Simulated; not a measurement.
# Monolayer ZrSiTe: simulated STM

Aim: relax monolayer ZrSiTe, then simulate its STM images at several biases.

Program: an electronic-structure code. Level of theory: DFT PBE+D3(BJ), scalar-relativistic, plane waves, PAW. These are calculated values, not measurements.

### 1 The starting structure

The structure is tetragonal, space group P4/nmm (No. 129). Conventional cell: a = 3.697 Å, b = 3.697 Å, c = 23.848 Å, α = 90.00°, β = 90.00°, γ = 90.00°. Te (site symmetry 4mm) is surrounded by 4 Zr at 2.92 Å. Zr (site symmetry 4mm) is surrounded by 4 Si at 2.82 Å and 4 Te at 2.92 Å. Si (site symmetry -4m2) has 4 Si at 2.61 Å and 4 Zr at 2.82 Å as nearest neighbours.

As a file:

```
Te Zr Si
1.0
     3.69740    0.00000    0.00000
     0.00000    3.69740    0.00000
     0.00000    0.00000   23.84766
Te Zr Si
2 2 2
Direct
  0.50000 0.00000 0.35643
  0.00000 0.50000 0.64357
  0.00000 0.50000 0.41077
  0.50000 0.00000 0.58923
  0.00000 0.00000 0.50000
  0.50000 0.50000 0.50000
```

Free-standing sheet.

### 2 Relaxing the sheet and its cell in the plane

The input, input.yaml:

```yaml
crystal:
  lattice:
    - [3.6974, 0.0, 0.0]
    - [0.0, 3.6974, 0.0]
    - [0.0, 0.0, 23.8476617063]
  atoms:
    - { symbol: Te, position: [0.5, 0.0, 0.3564290749] }
    - { symbol: Zr, position: [0.0, 0.5, 0.4107715295] }
    - { symbol: Si, position: [0.0, 0.0, 0.5] }
    - { symbol: Si, position: [0.5, 0.5, 0.5] }
    - { symbol: Zr, position: [0.5, 0.0, 0.5892284705] }
    - { symbol: Te, position: [0.0, 0.5, 0.6435709251] }
basis:
  ecutwfc: 420.0
  fft_grid_basis: typed
kpoints:
  mp_grid: { grid: [9, 9, 1] }
hamiltonian:
  xc: pbe
  dispersion: d3bj
  pseudopotentials: { kind: paw }
scf:
  occupations: { method: gaussian, width: 0.05 }
output:
  forces: true
  eigenvalues: true
  stress: true
efield:
  axis: 3
  dipole_correction: true
  ramp_width: 0.04
relax:
  adjacent_minimum: "off"
  f_tol: 0.02
  max_steps: 60
  cell: { fix: [c, alpha, beta], stress_tol: 0.05 }
```

Started as:

```sh
$ dft run input.yaml --threads 1 --pin off --max-ram 2211MiB --backend cpu --events-out ev --progress --plain --runs-dir out
```

Standard output:

```text
Warning: RAYON_NUM_THREADS=1 ignored (pool sized by the plan → 1); use --threads N
Engine: dft, aarch64-unknown-linux-gnu
Pseudopotentials: kind: paw
Pseudopotential: Te, paw, valence charge 16, recommended cutoff 420 eV (normal), Te.paw
Pseudopotential: Zr, paw, valence charge 12, recommended cutoff 420 eV (normal), Zr.paw
Pseudopotential: Si, paw, valence charge 4, recommended cutoff 420 eV (normal), Si.paw
Functional definition: PBE
  parameter kappa = 0.804
  parameter beta = 0.06672455060314922
  exchange = pbe_x(kappa = kappa, mu = beta*pi^2/3)
  correlation = pbe_c(beta = beta)
Crystal: 6 atoms, lattice volume = 326.016 Å³
Basis set: ecut = 420 eV, 6383 PW (Γ), exchange–correlation on 50×50×320 points (8 copies of the dense FFT grid, shifted against one another)
Bands: 39, of which v1, the nominal top of the filled ones, is band 32 counted from 1 (31 counted from 0)
Symmetry: 8 space group operations
k-points: 15 of 81
Non-local potential: Te, projectors of the file, l = 0: 2, l = 1: 2, l = 2: 2, l = 3: 2
Non-local potential: Zr, projectors of the file, l = 0: 3, l = 1: 2, l = 2: 2, l = 3: 2
Non-local potential: Si, projectors of the file, l = 0: 2, l = 1: 2, l = 2: 2
PAW form: soft (Blöchl's): semilocal exchange-correlation on the pseudo side does not see the compensation charge
PAW one-centre angular grid: Te, 590 points (default); XC on 64 Gauss nodes
PAW one-centre angular grid: Zr, 590 points (default); XC on 64 Gauss nodes
PAW one-centre angular grid: Si, 110 points (default); XC on 64 Gauss nodes
Initial density: superposition of atomic densities (neutral atoms: chi_scale 0, normalization atom), corrected by the library's trained network
Initial wavefunctions: pseudopotential atomic-orbital guess
Functional: x = pbe(κ = 0.804, μ = 0.2195149727645171), c = pbe(β = 0.06672455060314922)
SCF iter   1: F=—  HF=-23606.334681 eV  |F-HF|=—  |Δ(HF+E_count)|=         —  Δρ=2.35e-3  dr2=4.85e-2  ethr=1.77e-3  p=-0.000 e·Å  D=-5.54e-15 V/Å  ΔV_dip=0.00 eV  dr2_dipole=5.23e-7  V_vac-E_F(+/−)=4.30/4.30 eV  ⟨swp⟩=8.7  Hψ=2830  notcnv=0  defer=1
efield: sawtooth ramp at fractional position 0.9800 (placed from the atoms, in the widest stretch of the axis that holds none; the zero of the levels goes with the place), width 0.0400; the density the first Hamiltonian is built on has a dipole p = -0.000 e·Å; the dipole correction subtracts the counter field D = -5.54e-15 V/Å, which shifts the + side's vacuum level by +0.00 eV against the − side's; the planar-averaged density in the ramp window peaks in size at 1.9e-5 e/Å³
preconditioner: auto → LDOS  [insulator: Δε(μ)=0.328 eV  Ē_g=6.671 eV  σ=0.050 eV  W_gap=0.76  n_scr=50 (ndim 8)  ℏωp=10.9 eV  f_vac=0.561  D(μ)=4.17/eV (n_scr^D=10)  ε∞_Penn≈3.7  β→1.0]
SCF iter   2: F=—  HF=-23606.341729 eV  |F-HF|=—  |Δ(HF+E_count)|=   7.05e-3  Δρ=1.06e-3  dr2=8.81e-3  ethr=7.57e-5  p=-0.000 e·Å  D=-2.78e-5 V/Å  ΔV_dip=0.00 eV  dr2_dipole=3.70e-7  V_vac-E_F(+/−)=4.61/4.61 eV  ⟨swp⟩=2.9  Hψ=1467  notcnv=0  defer=32
SCF iter   3: F=—  HF=-23606.340093 eV  |F-HF|=—  |Δ(HF+E_count)|=   1.64e-3  Δρ=4.56e-4  dr2=8.38e-4  ethr=1.38e-5  p=-0.000 e·Å  D=-1.11e-5 V/Å  ΔV_dip=0.00 eV  dr2_dipole=4.36e-8  V_vac-E_F(+/−)=4.55/4.55 eV  ⟨swp⟩=2.0  Hψ=1045  notcnv=0  defer=32
SCF iter   4: F=—  HF=-23606.339922 eV  |F-HF|=—  |Δ(HF+E_count)|=   1.71e-4  Δρ=6.66e-5  dr2=1.32e-5  ethr=1.31e-6  p=-0.000 e·Å  D=-7.22e-6 V/Å  ΔV_dip=0.00 eV  dr2_dipole=1.93e-8  V_vac-E_F(+/−)=4.56/4.56 eV  ⟨swp⟩=2.2  Hψ=1008  notcnv=0  defer=32
SCF iter   5: F=—  HF=-23606.339733 eV  |F-HF|=—  |Δ(HF+E_count)|=   1.89e-4  Δρ=2.08e-5  dr2=2.77e-6  ethr=2.06e-8  p=-0.000 e·Å  D=-2.78e-6 V/Å  ΔV_dip=0.00 eV  dr2_dipole=5.19e-9  V_vac-E_F(+/−)=4.56/4.56 eV  ⟨swp⟩=3.9  Hψ=1292  notcnv=0  defer=32
SCF iter   6: F=—  HF=-23606.339734 eV  |F-HF|=—  |Δ(HF+E_count)|=   1.16e-6  Δρ=6.11e-6  dr2=4.86e-7  ethr=4.32e-9  p=-0.000 e·Å  D=-1.44e-6 V/Å  ΔV_dip=0.00 eV  dr2_dipole=1.27e-9  V_vac-E_F(+/−)=4.56/4.56 eV  ⟨swp⟩=2.0  Hψ=770  notcnv=0  defer=32
iter 7 did not close the SCF: its close was put off until two iterations running show no level that it waits for move by more than its bar (scf_convergence_deferred on its scf_iter line)
SCF iter   7: F=-23606.339734 eV  HF=-23606.339734 eV  |F-HF|=5.07e-9  |Δ(HF+E_count)|=   1.42e-7  Δρ=1.56e-6  dr2=2.84e-8  ethr=1.56e-10  p=-0.000 e·Å  D=-4.94e-7 V/Å  ΔV_dip=0.00 eV  dr2_dipole=1.80e-10  V_vac-E_F(+/−)=4.56/4.56 eV  ⟨swp⟩=12.5  Hψ=2769  notcnv=0
iter 8 did not close the SCF: its close was put off until two iterations running show no level that it waits for move by more than its bar (scf_convergence_deferred on its scf_iter line)
SCF iter   8: F=-23606.339734 eV  HF=-23606.339734 eV  |F-HF|=8.48e-10  |Δ(HF+E_count)|=   2.16e-8  Δρ=4.18e-7  dr2=1.67e-9  ethr=4.44e-11  p=-0.000 e·Å  D=-2.02e-7 V/Å  ΔV_dip=0.00 eV  dr2_dipole=2.00e-11  V_vac-E_F(+/−)=4.56/4.56 eV  ⟨swp⟩=2.7  Hψ=1891  notcnv=0
SCF iter   9: F=-23606.339734 eV  HF=-23606.339734 eV  |F-HF|=2.62e-10  |Δ(HF+E_count)|=   1.59e-9  Δρ=1.16e-7  dr2=1.57e-10  ethr=2.61e-12  p=-0.000 e·Å  D=-2.48e-8 V/Å  ΔV_dip=0.00 eV  dr2_dipole=1.67e-12  V_vac-E_F(+/−)=4.56/4.56 eV  ⟨swp⟩=1.5  Hψ=1361  notcnv=0
SCF 1 converged in 9 iterations: F = -23606.339734 eV  dr2 = 1.57e-10
relax step   1: F+E_penalty+E_count = -23606.33973445 eV  Δ(F+E_penalty+E_count) = +0.000e0 eV  max|allowed force component| = 4.631e-1 eV/Å  Δτ_max = 0.0000 Å  P = -0.624 GPa  Ω = 326.016 Å³  fix = [c, alpha, beta]  reactions: c +0.035 GPa  (9 SCF iters, dr2 threshold 1.00e-7 eV, accepted)
[... 14 lines left out ...]
relax step   2: F+E_penalty+E_count = -23606.31463398 eV  Δ(F+E_penalty+E_count) = +2.510e-2 eV  max|allowed force component| = 9.683e-1 eV/Å  Δτ_max = 0.1944 Å  P = +0.019 GPa  Ω = 311.338 Å³  energy of the carried Pulay correction = +1.051e-3 eV  fix = [c, alpha, beta]  (6 SCF iters, dr2 threshold 6.00e-7 eV, rejected (line search))
[... 15 lines left out ...]
relax step   3: F+E_penalty+E_count = -23606.40128622 eV  Δ(F+E_penalty+E_count) = -6.155e-2 eV  max|allowed force component| = 2.753e-2 eV/Å  Δτ_max = 0.0948 Å  P = -0.178 GPa  Ω = 317.004 Å³  energy of the carried Pulay correction = +6.398e-4 eV  fix = [c, alpha, beta]  reactions: c -0.124 GPa  (9 SCF iters, accepted)
[... 11 lines left out ...]
relax step   4: F+E_penalty+E_count = -23606.40217059 eV  Δ(F+E_penalty+E_count) = -8.844e-4 eV  max|allowed force component| = 2.408e-2 eV/Å  Δτ_max = 0.0037 Å  P = +0.008 GPa  Ω = 315.818 Å³  energy of the carried Pulay correction = +7.254e-4 eV  fix = [c, alpha, beta]  reactions: c +0.029 GPa  (5 SCF iters, dr2 threshold 1.05e-7 eV, accepted)
[... 11 lines left out ...]
relax step   5: F+E_penalty+E_count = -23606.40221245 eV  Δ(F+E_penalty+E_count) = -4.186e-5 eV  max|allowed force component| = 4.145e-3 eV/Å  Δτ_max = 0.0022 Å  P = -0.003 GPa  Ω = 315.729 Å³  energy of the carried Pulay correction = +7.319e-4 eV  fix = [c, alpha, beta]  reactions: c -0.018 GPa  (5 SCF iters, dr2 threshold 3.62e-8 eV, accepted)
[... 11 lines left out ...]
relax step   6: F+E_penalty+E_count = -23606.40156699 eV  Δ(F+E_penalty+E_count) = +6.455e-4 eV  max|allowed force component| = 4.230e-3 eV/Å  Δτ_max = 0.0000 Å  P = -0.005 GPa  Ω = 315.729 Å³  fix = [c, alpha, beta]  reactions: c -0.018 GPa  stress off target by 1.93e-3 GPa on what of the cell is left free  SCF on the basis re-selected at this cell (its energy is not comparable with the rows above)  (5 SCF iters)
basis re-selected at this cell: Δ(F+E_penalty+E_count) = +6.455e-4 eV, ΔP = -0.002 GPa vs the last step (what re-selecting the basis moved, of the pressure what is left beyond the Pulay correction that the steps carried, after the strain that the cell walked since its last selection, with what the two solves' SCF thresholds leave and, on support functions, any second-order correction that the steps lacked; it is no measure of the basis error at this ecutwfc). This SCF's stress stands 1.93e-3 GPa from its target on what of the cell is left free (relax.cell.stress_tol is 5.00e-2 GPa) and its largest allowed force component is 4.23e-3 eV/Å (relax.f_tol is 2.00e-2 eV/Å): within both
SCF converged after 5 iterations
Free energy (F): -23606.401567 eV
Harris-Foulkes:  -23606.401567 eV  (|F-HF|=2.11e-10)
Internal energy: -23606.396945 eV  (E = F + TS)
E sigma→0 (E₀):  -23606.399256 eV
Entropy (-TS):   -0.004622 eV (-0.770 meV/atom)
Fermi energy:    2.299275 eV
Dipole field:    D = -0.000000 V/Å  (p = -0.000001 e·Å, saw-weighted, corrected)
Work function:   Φ+ = 4.5797 eV   Φ− = 4.5797 eV
Levels:          The Fermi level and band energies are counted from a zero that moves with the ramp; work functions are not
--- Per-component energies (eV) ---
  E_band       = -1229.952169
  E_kinetic    = 1114.042065
  E_local      = -42467.946934  (includes V_loc(G=0)·N_el)
  E_nonlocal   = -409.566192
  E_hartree    = 21074.700473
  E_xc         = -686.485199
  E_vxc        = -689.380904  (∫ρ·V_xc dr)
  E_paw        = -16258.730725  (= ΣΔE_a)
  E_vpaw       = -926.499926  (= ΣTr[D̂ρ^β])
  E_aug_tail   = -0.000344  (compensation charges beyond the density's cutoff)
  E_efield     = 0.000000  (sawtooth field / dipole correction)
  E_vefield    = 0.000000  (∫n·V_field dr)
  E_ewald      = 14029.973907
  E_disp       = -2.383996  (pairwise vdW)
  E_smearing   = -0.004622  (= −TS)
  E_closure    = -0.000000  (closes the sum)
  Σ components = -23606.401567   (vs F -23606.401567, Δ=0.00e0)
--- Forces (eV/Å), atoms counted from 1 ---
  atom   1  Te     0.00000000     0.00000000     0.00019552
  atom   2  Zr     0.00000000     0.00000000     0.00422975
  atom   3  Si     0.00000000    -0.00000000     0.00000043
  atom   4  Si    -0.00000000     0.00000000     0.00000043
  atom   5  Zr    -0.00000000    -0.00000000    -0.00423014
  atom   6  Te    -0.00000000    -0.00000000    -0.00019570
  max |Σ_I F_I| component: 2.85e-7 eV/Å
--- Stress (GPa, compression-positive) ---
        0.001929       0.000000       0.000000
        0.000000       0.001929       0.000000
        0.000000       0.000000      -0.018248
  P = ⅓ Tr σ = -0.0048 GPa (-0.048 kbar)
--- Band table (eV; the first three rows and the last of 15) ---
  k-point 0: bands = ["-46.6529", "-46.6525", "-34.2182", "-34.2182", "-34.2140", "-34.2140", "-34.1867", "-34.1867", "-34.1867", "-34.1867", "-34.1784", "-34.1784", "-24.8156", "-24.7983", "-24.6269", "-24.6269", "-24.6256", "-24.6256", "-9.8178", "-9.5898", "-8.5023", "-2.5738", "-1.3844", "-0.5371", "-0.1855", "-0.1855", "0.3606", "0.5717", "1.2105", "1.2105", "1.5962", "1.5962", "3.0993", "3.6314", "4.0291", "4.3934", "4.5106", "4.5687", "4.5687"]
[... 3 lines left out ...]
--- Relaxed structure (5 steps of the walk, 4 accepted, 1 SCFs on fresh bases) ---
  F+E_penalty+E_count = -23606.40156699 eV   max|allowed force component| = 4.230e-3 eV/Å   (the final SCF, on the basis selected at the relaxed cell)
  cell:  # Å, volume = 315.7287 Å³
    - [3.638598263969898, 0.0, 6.742738115810876e-127]
    - [0.0, 3.638598263969898, 0.0]
    - [4.348962448207725e-126, 0.0, 23.8476617063]
  atoms:
    - { symbol: Te, position: [0.49999999999999994, 0.0, 0.35241847068190785] }
    - { symbol: Zr, position: [3.1687331174218855e-34, 0.49999999999999994, 0.41083949283274135] }
    - { symbol: Si, position: [-3.4400287610367735e-34, 0.0, 0.4999999992246836] }
    - { symbol: Si, position: [0.49999999999999994, 0.49999999999999994, 0.4999999992246836] }
    - { symbol: Zr, position: [0.49999999999999994, 0.0, 0.5891605072897796] }
    - { symbol: Te, position: [-1.7796994221136624e-34, 0.49999999999999994, 0.6475815307462036] }
```

Wall time 2.5 min (1 thread of Arm Neoverse V1, shared host); peak memory 0.54 GiB.

Step by step:

```csv
step,E - E(step 1) (eV/cell),largest force component (eV/Å)
1,0.0000,0.4631
2,0.0251,0.9683
3,-0.0616,0.0275
4,-0.0624,0.0241
5,-0.0625,0.0041
6,-0.0618,0.0042
```

Step 1 is the start. Step 6 repeats the geometry before it on a plane-wave basis chosen anew for that cell, so its energy need not be comparable with the rows above. Step 2 was tried and not accepted.

|  | before | after | change |
| --- | --- | --- | --- |
| a (Å) | 3.697 | 3.639 | -1.6 % |
| b (Å) | 3.697 | 3.639 | -1.6 % |
| γ (°) | 90.00 | 90.00 | +0.0 % |
| thickness between outer atoms (Å) | 6.848 | 7.039 | +2.8 % |

The cell repeats along c, and a dipole correction in the vacuum removes the field between the copies.

Read from this run: work function 4.58 eV.

### 3 The cell for the images

Clean surface before relaxation. Layers, bottom to top:

```csv
plane,atoms per cell,height over the lowest (Å)
1,Te,0.00
2,Zr,1.39
3,Si2,3.52
4,Zr,5.65
5,Te,7.04
```

(Continued in part 2 of 3.)
